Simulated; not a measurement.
# ZnSnS3: what a guessed cell relaxes into, part 3 of 4

The task: take a trial cell of ZnSnS3 to zero force and stress.

DFT PBE, scalar-relativistic, plane waves, PAW.

## (6) Rough relaxation on the coarse mesh (after the kick)

input.yaml

```yaml
crystal:
  lattice:
    - [5.0089072908, 0.0, 0.0]
    - [0.5557087812, 4.9817498419, 0.0]
    - [0.0170742646, 1.3369279166, 9.9108959237]
  atoms:
    - { symbol: Zn, position: [0.0825154377, 0.9499665288, 0.8974662273] }
    - { symbol: Zn, position: [0.0064361296, 0.9312455156, 0.4390924088] }
    - { symbol: Sn, position: [0.4548222139, 0.4834678722, 0.2671517889] }
    - { symbol: Sn, position: [0.541353189, 0.5043191619, 0.7494805143] }
    - { symbol: S, position: [0.3464531006, 0.0004149802, 0.2300212657] }
    - { symbol: S, position: [0.6835641725, 0.9789455946, 0.7768472732] }
    - { symbol: S, position: [0.4537043407, 0.7479863008, 0.5060619121] }
    - { symbol: S, position: [0.4192750796, 0.6225150887, 0.0013260151] }
    - { symbol: S, position: [0.9455171928, 0.4297880698, 0.3779818815] }
    - { symbol: S, position: [0.0663591435, 0.3513508872, 0.754570713] }
basis:
  ecutwfc: 420
kpoints:
  mp_grid: { grid: [4, 4, 2] }
hamiltonian:
  xc: pbe
scf:
  occupations: { method: gaussian, width: 0.1 }
  lower_state_search: "off"
output:
  forces: true
  stress: true
  eigenvalues: true
relax:
  adjacent_minimum: "off"
  f_tol: 0.04
  max_steps: 70
  cell: { stress_tol: 0.4 }
```

Run with:

```console
> dft run input.yaml --threads 1 --pin off --max-ram 2048MiB --backend cpu --events-out ev --progress --plain --runs-dir out
```

The log of the run:

```text
Warning: RAYON_NUM_THREADS=1 ignored (pool sized by the plan → 1); use --threads N
Engine: dft, aarch64-unknown-linux-gnu
Pseudopotentials: kind: paw
Pseudopotential: Zn, paw, valence charge 12, recommended cutoff 420 eV (normal), Zn.paw
Pseudopotential: Sn, paw, valence charge 14, recommended cutoff 420 eV (normal), Sn.paw
Pseudopotential: S, paw, valence charge 6, recommended cutoff 420 eV (normal), S.paw
Functional definition: PBE
  parameter kappa = 0.804
  parameter beta = 0.06672455060314922
  exchange = pbe_x(kappa = kappa, mu = beta*pi^2/3)
  correlation = pbe_c(beta = beta)
Crystal: 10 atoms, lattice volume = 247.308 Å³
Basis set: ecut = 420 eV, 4857 PW (Γ), exchange–correlation on 72×72×144 points (8 copies of the dense FFT grid, shifted against one another)
Bands: 54, of which v1, the nominal top of the filled ones, is band 44 counted from 1 (43 counted from 0)
Symmetry: 1 space group operations
Space group: P1 (ITA 1), of the structure as read, at distance tolerance 6.3e-5 Å
k-points: 20 of 32 (time reversal used)
Non-local potential: Zn, projectors of the file, l = 0: 2, l = 1: 2, l = 2: 3, l = 3: 1
Non-local potential: Sn, projectors of the file, l = 0: 2, l = 1: 2, l = 2: 2, l = 3: 2
Non-local potential: S, projectors of the file, l = 0: 2, l = 1: 2, l = 2: 2
PAW form: soft (Blöchl's): semilocal exchange-correlation on the pseudo side does not see the compensation charge
PAW one-centre angular grid: Zn, 590 points (default); XC on 64 Gauss nodes
PAW one-centre angular grid: Sn, 590 points (default); XC on 64 Gauss nodes
PAW one-centre angular grid: S, 110 points (default); XC on 64 Gauss nodes
Initial density: superposition of atomic densities (neutral atoms: chi_scale 0, normalization atom), corrected by the library's trained network
Initial wavefunctions: pseudopotential atomic-orbital guess
Functional: x = pbe(κ = 0.804, μ = 0.2195149727645171), c = pbe(β = 0.06672455060314922)
SCF iter   1: F=—  HF=-24099.485773 eV  |F-HF|=—  |Δ(HF+E_count)|=         —  Δρ=4.07e-3  dr2=6.08e-2  ethr=1.77e-3  ⟨swp⟩=7.2  Hψ=4722  notcnv=0  defer=5
preconditioner: auto → LDOS  [metal: Δε(μ)=0.081 eV  Ē_g=12.479 eV  σ=0.100 eV  W_gap=0.43  n_scr=50 (ndim 8)  ℏωp=22.2 eV  f_vac=0.087  D(μ)=2.93/eV (n_scr^D=14)  β→1.0]
SCF iter   2: F=—  HF=-24099.481107 eV  |F-HF|=—  |Δ(HF+E_count)|=   4.67e-3  Δρ=2.10e-3  dr2=2.65e-2  ethr=6.91e-5  ⟨swp⟩=2.2  Hψ=2235  notcnv=0  defer=62
SCF iter   3: F=—  HF=-24099.476096 eV  |F-HF|=—  |Δ(HF+E_count)|=   5.01e-3  Δρ=6.83e-4  dr2=2.58e-3  ethr=3.02e-5  ⟨swp⟩=2.0  Hψ=1884  notcnv=0  defer=62
SCF iter   4: F=—  HF=-24099.475635 eV  |F-HF|=—  |Δ(HF+E_count)|=   4.61e-4  Δρ=3.11e-4  dr2=4.23e-4  ethr=2.93e-6  ⟨swp⟩=2.0  Hψ=1882  notcnv=0  defer=62
SCF iter   5: F=—  HF=-24099.475561 eV  |F-HF|=—  |Δ(HF+E_count)|=   7.37e-5  Δρ=1.81e-4  dr2=1.03e-4  ethr=4.81e-7  ⟨swp⟩=2.0  Hψ=1551  notcnv=0  defer=62
SCF iter   6: F=—  HF=-24099.475542 eV  |F-HF|=—  |Δ(HF+E_count)|=   1.89e-5  Δρ=6.32e-5  dr2=1.66e-5  ethr=1.18e-7  ⟨swp⟩=2.0  Hψ=1501  notcnv=0  defer=62
SCF iter   7: F=—  HF=-24099.475544 eV  |F-HF|=—  |Δ(HF+E_count)|=   1.50e-6  Δρ=2.57e-5  dr2=3.61e-6  ethr=1.88e-8  ⟨swp⟩=2.0  Hψ=1566  notcnv=0  defer=38
SCF iter   8: F=—  HF=-24099.475544 eV  |F-HF|=—  |Δ(HF+E_count)|=   3.36e-7  Δρ=1.08e-5  dr2=6.49e-7  ethr=4.11e-9  ⟨swp⟩=2.8  Hψ=1682  notcnv=0  defer=38
SCF iter   9: F=—  HF=-24099.475544 eV  |F-HF|=—  |Δ(HF+E_count)|=   7.26e-8  Δρ=5.39e-6  dr2=1.01e-7  ethr=7.38e-10  ⟨swp⟩=2.0  Hψ=1534  notcnv=0  defer=38
SCF iter  10: F=-24099.475543 eV  HF=-24099.475544 eV  |F-HF|=1.28e-8  |Δ(HF+E_count)|=   2.33e-8  Δρ=2.60e-6  dr2=1.66e-8  ethr=1.14e-10  ⟨swp⟩=9.5  Hψ=4439  notcnv=0
SCF 1 converged in 10 iterations: F = -24099.475543 eV  dr2 = 1.66e-8
relax step   1: F+E_penalty+E_count = -24099.47554349 eV  Δ(F+E_penalty+E_count) = +0.000e0 eV  max|allowed force component| = 4.127e-1 eV/Å  Δτ_max = 0.0000 Å  P = -0.382 GPa  Ω = 247.308 Å³  (10 SCF iters, dr2 threshold 1.00e-7 eV, accepted)
Crystal: 10 atoms, lattice volume = 248.034 Å³
Basis set: ecut = 420 eV, 4867 PW (Γ), exchange–correlation on 72×72×144 points (8 copies of the dense FFT grid, shifted against one another)
Initial density: handed on by an earlier stage of this run
Initial wavefunctions: those handed on with the density
iter 1 solved again at ethr=2.37e-4 eV; its pass at ethr=3.10e-3 eV (dr2=2.08e-1 eV) is discarded
SCF iter   1: F=—  HF=-24099.862628 eV  |F-HF|=—  |Δ(HF+E_count)|=         —  Δρ=9.83e-3  dr2=2.10e-1  ethr=2.37e-4  ⟨swp⟩=1.5  Hψ=6621  notcnv=0
preconditioner: auto → LDOS  [metal: Δε(μ)=0.026 eV  Ē_g=12.564 eV  σ=0.100 eV  W_gap=0.15  n_scr=48 (ndim 8)  ℏωp=22.1 eV  f_vac=0.094  D(μ)=3.44/eV (n_scr^D=16)  β→1.0]
SCF iter   2: F=—  HF=-24099.850582 eV  |F-HF|=—  |Δ(HF+E_count)|=   1.20e-2  Δρ=4.40e-3  dr2=7.55e-2  ethr=2.37e-4  ⟨swp⟩=3.4  Hψ=2327  notcnv=0
SCF iter   3: F=—  HF=-24099.829076 eV  |F-HF|=—  |Δ(HF+E_count)|=   2.15e-2  Δρ=1.28e-3  dr2=7.97e-3  ethr=8.57e-5  ⟨swp⟩=2.1  Hψ=2199  notcnv=0  defer=34
SCF iter   4: F=—  HF=-24099.827084 eV  |F-HF|=—  |Δ(HF+E_count)|=   1.99e-3  Δρ=3.85e-4  dr2=5.86e-4  ethr=9.06e-6  ⟨swp⟩=2.0  Hψ=2014  notcnv=0  defer=34
SCF iter   5: F=—  HF=-24099.826943 eV  |F-HF|=—  |Δ(HF+E_count)|=   1.40e-4  Δρ=1.21e-4  dr2=5.00e-5  ethr=6.65e-7  ⟨swp⟩=2.0  Hψ=1535  notcnv=0  defer=34
SCF iter   6: F=—  HF=-24099.826942 eV  |F-HF|=—  |Δ(HF+E_count)|=   1.06e-6  Δρ=7.82e-5  dr2=1.86e-5  ethr=5.69e-8  ⟨swp⟩=2.0  Hψ=1600  notcnv=0  defer=34
SCF iter   7: F=—  HF=-24099.826939 eV  |F-HF|=—  |Δ(HF+E_count)|=   3.48e-6  Δρ=2.60e-5  dr2=3.60e-6  ethr=2.11e-8  ⟨swp⟩=2.7  Hψ=1673  notcnv=0  defer=34
SCF iter   8: F=-24099.826938 eV  HF=-24099.826938 eV  |F-HF|=6.02e-7  |Δ(HF+E_count)|=   3.50e-7  Δρ=1.20e-5  dr2=7.26e-7  ethr=1.14e-9  ⟨swp⟩=10.6  Hψ=5908  notcnv=0
SCF 2 converged in 8 iterations: F = -24099.826938 eV  dr2 = 7.26e-7
relax step   2: F+E_penalty+E_count = -24099.82693778 eV  Δ(F+E_penalty+E_count) = -3.514e-1 eV  max|allowed force component| = 3.433e-1 eV/Å  Δτ_max = 0.1948 Å  P = -0.282 GPa  Ω = 248.034 Å³  energy of the carried Pulay correction = -1.691e-4 eV  (8 SCF iters, dr2 threshold 1.00e-6 eV, accepted)
Crystal: 10 atoms, lattice volume = 247.979 Å³
Basis set: ecut = 420 eV, 4885 PW (Γ), exchange–correlation on 72×72×144 points (8 copies of the dense FFT grid, shifted against one another)
iter 1 solved again at ethr=3.39e-4 eV; its pass at ethr=3.10e-3 eV (dr2=2.99e-1 eV) is discarded
SCF iter   1: F=—  HF=-24100.134176 eV  |F-HF|=—  |Δ(HF+E_count)|=         —  Δρ=1.04e-2  dr2=3.02e-1  ethr=3.39e-4  ⟨swp⟩=2.1  Hψ=6802  notcnv=0
preconditioner: auto → LDOS  [metal: Δε(μ)=0.076 eV  Ē_g=12.640 eV  σ=0.100 eV  W_gap=0.39  n_scr=48 (ndim 8)  ℏωp=22.1 eV  f_vac=0.098  D(μ)=3.80/eV (n_scr^D=18)  β→1.0]
SCF iter   2: F=—  HF=-24100.112726 eV  |F-HF|=—  |Δ(HF+E_count)|=   2.15e-2  Δρ=5.20e-3  dr2=9.50e-2  ethr=3.39e-4  ⟨swp⟩=3.7  Hψ=2243  notcnv=0
SCF iter   3: F=—  HF=-24100.084762 eV  |F-HF|=—  |Δ(HF+E_count)|=   2.80e-2  Δρ=1.59e-3  dr2=1.22e-2  ethr=1.08e-4  ⟨swp⟩=2.9  Hψ=2264  notcnv=0  defer=56
SCF iter   4: F=—  HF=-24100.082099 eV  |F-HF|=—  |Δ(HF+E_count)|=   2.66e-3  Δρ=5.24e-4  dr2=1.28e-3  ethr=1.38e-5  ⟨swp⟩=2.0  Hψ=1877  notcnv=0  defer=56
SCF iter   5: F=—  HF=-24100.081900 eV  |F-HF|=—  |Δ(HF+E_count)|=   1.99e-4  Δρ=2.36e-4  dr2=2.81e-4  ethr=1.45e-6  ⟨swp⟩=2.0  Hψ=1613  notcnv=0  defer=56
SCF iter   6: F=—  HF=-24100.081932 eV  |F-HF|=—  |Δ(HF+E_count)|=   3.17e-5  Δρ=1.54e-4  dr2=1.11e-4  ethr=3.19e-7  ⟨swp⟩=2.3  Hψ=1770  notcnv=0  defer=56
SCF iter   7: F=—  HF=-24100.081911 eV  |F-HF|=—  |Δ(HF+E_count)|=   2.04e-5  Δρ=7.28e-5  dr2=2.32e-5  ethr=1.27e-7  ⟨swp⟩=2.3  Hψ=1680  notcnv=0  defer=56
SCF iter   8: F=—  HF=-24100.081907 eV  |F-HF|=—  |Δ(HF+E_count)|=   4.37e-6  Δρ=2.57e-5  dr2=2.96e-6  ethr=2.64e-8  ⟨swp⟩=2.0  Hψ=1594  notcnv=0  defer=56
SCF iter   9: F=-24100.081906 eV  HF=-24100.081907 eV  |F-HF|=2.09e-7  |Δ(HF+E_count)|=   4.63e-7  Δρ=8.32e-6  dr2=3.22e-7  ethr=1.14e-9  ⟨swp⟩=12.8  Hψ=6360  notcnv=0
SCF 3 converged in 9 iterations: F = -24100.081906 eV  dr2 = 3.22e-7
relax step   3: F+E_penalty+E_count = -24100.08190644 eV  Δ(F+E_penalty+E_count) = -2.550e-1 eV  max|allowed force component| = 4.269e-1 eV/Å  Δτ_max = 0.1950 Å  P = -0.046 GPa  Ω = 247.979 Å³  energy of the carried Pulay correction = -1.566e-4 eV  (9 SCF iters, dr2 threshold 1.00e-6 eV, accepted)
[... 14 lines left out ...]
relax step   4: F+E_penalty+E_count = -24100.29413844 eV  Δ(F+E_penalty+E_count) = -2.122e-1 eV  max|allowed force component| = 3.570e-1 eV/Å  Δτ_max = 0.1953 Å  P = +0.311 GPa  Ω = 247.652 Å³  energy of the carried Pulay correction = -8.031e-5 eV  (9 SCF iters, dr2 threshold 1.00e-6 eV, accepted)
[... 13 lines left out ...]
relax step   5: F+E_penalty+E_count = -24100.46298380 eV  Δ(F+E_penalty+E_count) = -1.688e-1 eV  max|allowed force component| = 2.815e-1 eV/Å  Δτ_max = 0.1930 Å  P = -0.050 GPa  Ω = 248.850 Å³  energy of the carried Pulay correction = -3.588e-4 eV  (8 SCF iters, dr2 threshold 1.00e-6 eV, accepted)
[... 12 lines left out ...]
relax step   6: F+E_penalty+E_count = -24100.61005596 eV  Δ(F+E_penalty+E_count) = -1.471e-1 eV  max|allowed force component| = 2.133e-1 eV/Å  Δτ_max = 0.1949 Å  P = +0.133 GPa  Ω = 247.727 Å³  energy of the carried Pulay correction = -9.779e-5 eV  (8 SCF iters, dr2 threshold 1.00e-6 eV, accepted)
Crystal: 10 atoms, lattice volume = 246.489 Å³
Basis set: ecut = 420 eV, 4809 PW (Γ), exchange–correlation on 72×72×144 points (8 copies of the dense FFT grid, shifted against one another)
iter 1 solved again at ethr=2.79e-4 eV; its pass at ethr=3.10e-3 eV (dr2=2.45e-1 eV) is discarded
SCF iter   1: F=—  HF=-24100.830180 eV  |F-HF|=—  |Δ(HF+E_count)|=         —  Δρ=1.11e-2  dr2=2.44e-1  ethr=2.79e-4  ⟨swp⟩=2.5  Hψ=7171  notcnv=0
preconditioner: auto → LDOS  [insulator: Δε(μ)=0.128 eV  Ē_g=12.692 eV  σ=0.100 eV  W_gap=0.58  n_scr=50 (ndim 8)  ℏωp=22.2 eV  f_vac=0.081  D(μ)=2.78/eV (n_scr^D=12)  ε∞_Penn≈4.1  β→1.0]
SCF iter   2: F=—  HF=-24100.819878 eV  |F-HF|=—  |Δ(HF+E_count)|=   1.03e-2  Δρ=5.60e-3  dr2=1.12e-1  ethr=2.77e-4  ⟨swp⟩=4.0  Hψ=2369  notcnv=0
SCF iter   3: F=—  HF=-24100.784994 eV  |F-HF|=—  |Δ(HF+E_count)|=   3.49e-2  Δρ=1.87e-3  dr2=1.43e-2  ethr=1.27e-4  ⟨swp⟩=3.0  Hψ=2372  notcnv=0  defer=65
SCF iter   4: F=—  HF=-24100.780752 eV  |F-HF|=—  |Δ(HF+E_count)|=   4.24e-3  Δρ=4.04e-4  dr2=1.04e-3  ethr=1.62e-5  ⟨swp⟩=2.8  Hψ=2483  notcnv=0  defer=65
SCF iter   5: F=—  HF=-24100.780604 eV  |F-HF|=—  |Δ(HF+E_count)|=   1.48e-4  Δρ=1.59e-4  dr2=1.12e-4  ethr=1.18e-6  ⟨swp⟩=2.5  Hψ=1747  notcnv=0  defer=65
SCF iter   6: F=—  HF=-24100.780738 eV  |F-HF|=—  |Δ(HF+E_count)|=   1.34e-4  Δρ=8.05e-5  dr2=2.92e-5  ethr=1.27e-7  ⟨swp⟩=2.0  Hψ=1897  notcnv=0  defer=65
SCF iter   7: F=—  HF=-24100.780732 eV  |F-HF|=—  |Δ(HF+E_count)|=   5.72e-6  Δρ=3.66e-5  dr2=4.27e-6  ethr=3.32e-8  ⟨swp⟩=3.5  Hψ=2151  notcnv=0  defer=65
SCF iter   8: F=-24100.780731 eV  HF=-24100.780731 eV  |F-HF|=2.81e-7  |Δ(HF+E_count)|=   1.11e-6  Δρ=1.14e-5  dr2=3.61e-7  ethr=1.14e-9  ⟨swp⟩=13.3  Hψ=7154  notcnv=0
SCF 7 converged in 8 iterations: F = -24100.780731 eV  dr2 = 3.61e-7
relax step   7: F+E_penalty+E_count = -24100.78073104 eV  Δ(F+E_penalty+E_count) = -1.707e-1 eV  max|allowed force component| = 2.339e-1 eV/Å  Δτ_max = 0.2000 Å  P = -0.141 GPa  Ω = 246.489 Å³  energy of the carried Pulay correction = +1.913e-4 eV  (8 SCF iters, dr2 threshold 1.00e-6 eV, accepted)
Step cancelled. What follows is not a result of the run: it is the report of the last solve that finished, which converged after 8 SCF iterations.
Free energy (F): -24100.780731 eV
Harris-Foulkes:  -24100.780731 eV  (|F-HF|=2.81e-7)
Internal energy: -24100.767696 eV  (E = F + TS)
E sigma→0 (E₀):  -24100.774214 eV
Entropy (-TS):   -0.013035 eV (-1.303 meV/atom)
Fermi energy:    5.405447 eV
--- Per-component energies (eV) ---
  E_band       = -347.236056
  E_kinetic    = 1267.262210
  E_local      = -7613.718622  (includes V_loc(G=0)·N_el)
  E_nonlocal   = 1340.061652
  E_hartree    = 3508.093965
  E_xc         = -1615.212167
  E_vxc        = -811.577301  (∫ρ·V_xc dr)
  E_paw        = -15537.170678  (= ΣΔE_a)
  E_vpaw       = -1545.469632  (= ΣTr[D̂ρ^β])
  E_aug_tail   = 0.001160  (compensation charges beyond the density's cutoff)
  E_ewald      = -5450.085218
  E_smearing   = -0.013035  (= −TS)
  E_closure    = -0.000000  (closes the sum)
  Σ components = -24100.780731   (vs F -24100.780731, Δ=0.00e0)
--- Forces (eV/Å), atoms counted from 1 ---
  atom   1  Zn     0.04260913     0.02390154     0.02672492
  atom   2  Zn    -0.12561817    -0.11917573     0.00125259
  atom   3  Sn    -0.01908712     0.00134657    -0.09686343
  atom   4  Sn     0.16244523     0.11534057     0.01401394
  atom   5  S      0.07587173     0.05284692     0.10437361
  atom   6  S     -0.18838293    -0.23390957    -0.06390611
  atom   7  S      0.00339727     0.08815909    -0.01833302
  atom   8  S      0.03118772     0.00586293     0.04759986
  atom   9  S     -0.01593846     0.03615896    -0.05532071
  atom  10  S      0.03357597     0.02946226     0.04044916
  max |Σ_I F_I| component: 6.04e-5 eV/Å
--- Stress (GPa, compression-positive) ---
       -1.169858      -0.479368       0.077227
       -0.479368       0.087012       0.057190
        0.077228       0.057190       0.545833
  P = ⅓ Tr σ = -0.1790 GPa (-1.790 kbar)
--- Band table (eV; the first three rows and the last of 20) ---
  k-point 0: bands = ["-16.2924", "-16.2759", "-16.2435", "-16.2284", "-16.2124", "-16.2028", "-16.1993", "-16.1751", "-16.1531", "-16.1462", "-8.4884", "-7.8068", "-7.1057", "-6.5446", "-6.3766", "-5.9555", "-1.7505", "-1.4292", "-1.3377", "-1.3057", "-1.2699", "-1.2548", "-1.1627", "-1.1386", "-1.0904", "-1.0369", "-0.6343", "-0.3301", "0.5548", "0.8483", "1.2960", "1.6672", "1.9781", "2.2916", "2.7826", "2.8821", "3.1510", "3.2561", "3.5840", "3.7316", "3.8597", "4.4023", "4.5315", "4.8265", "4.9304", "5.8659", "6.5769", "7.9897", "8.8113", "9.0405", "9.6845", "9.7090", "10.2573", "10.4264"]
  k-point 1: bands = ["-16.2924", "-16.2759", "-16.2435", "-16.2285", "-16.2125", "-16.2028", "-16.1993", "-16.1751", "-16.1532", "-16.1463", "-8.4469", "-7.9418", "-6.8495", "-6.6561", "-6.4379", "-5.9427", "-1.7169", "-1.4796", "-1.4252", "-1.3219", "-1.2591", "-1.2543", "-1.1699", "-1.1357", "-1.0844", "-1.0371", "-0.5964", "-0.3903", "0.7085", "0.9675", "1.4401", "1.6002", "2.1615", "2.3044", "2.4394", "2.7686", "3.1506", "3.2266", "3.5228", "3.6903", "4.0001", "4.1840", "4.4486", "4.8581", "5.0945", "5.9267", "6.6384", "8.2539", "8.7837", "8.9650", "9.6636", "9.7938", "10.0273", "10.2122"]
  k-point 2: bands = ["-16.2907", "-16.2755", "-16.2437", "-16.2285", "-16.2114", "-16.2005", "-16.1994", "-16.1760", "-16.1536", "-16.1461", "-8.2807", "-7.6745", "-7.0316", "-6.7138", "-6.6310", "-5.9713", "-1.7820", "-1.6146", "-1.4084", "-1.3333", "-1.3030", "-1.2630", "-1.2052", "-1.1307", "-1.0877", "-1.0393", "-0.7321", "-0.5148", "0.3206", "0.8876", "1.2729", "1.5982", "1.9908", "2.6509", "2.7221", "2.8732", "3.1188", "3.3396", "3.6184", "3.8288", "3.8925", "4.1803", "4.5280", "5.1013", "5.3866", "6.0686", "7.3538", "8.2070", "8.5634", "9.2562", "9.4003", "9.6106", "10.1388", "10.5938"]
  k-point 19: bands = ["-16.2879", "-16.2709", "-16.2379", "-16.2291", "-16.2118", "-16.2012", "-16.1961", "-16.1784", "-16.1536", "-16.1434", "-7.5364", "-7.2160", "-7.0502", "-6.9015", "-6.6632", "-6.4469", "-2.8624", "-2.3482", "-1.4710", "-1.3672", "-1.2793", "-1.2478", "-1.2113", "-1.1707", "-1.1144", "-1.0692", "-1.0117", "-1.0031", "-0.1818", "0.4550", "1.2630", "1.4890", "1.8667", "2.2337", "2.4186", "2.9441", "3.0632", "3.7689", "3.9604", "4.2829", "4.3330", "4.8499", "4.9844", "5.7294", "6.5336", "6.9846", "8.5684", "9.0822", "9.2857", "9.4167", "9.6899", "10.2830", "10.5224", "10.6182"]
End of that report.
Error: SIGTERM received: cancelled by the caller after 7 completed ionic steps
```

It took 3.3 min on 1 thread of Arm Neoverse V2, shared host.


(Part 3 of 4 ends here.)
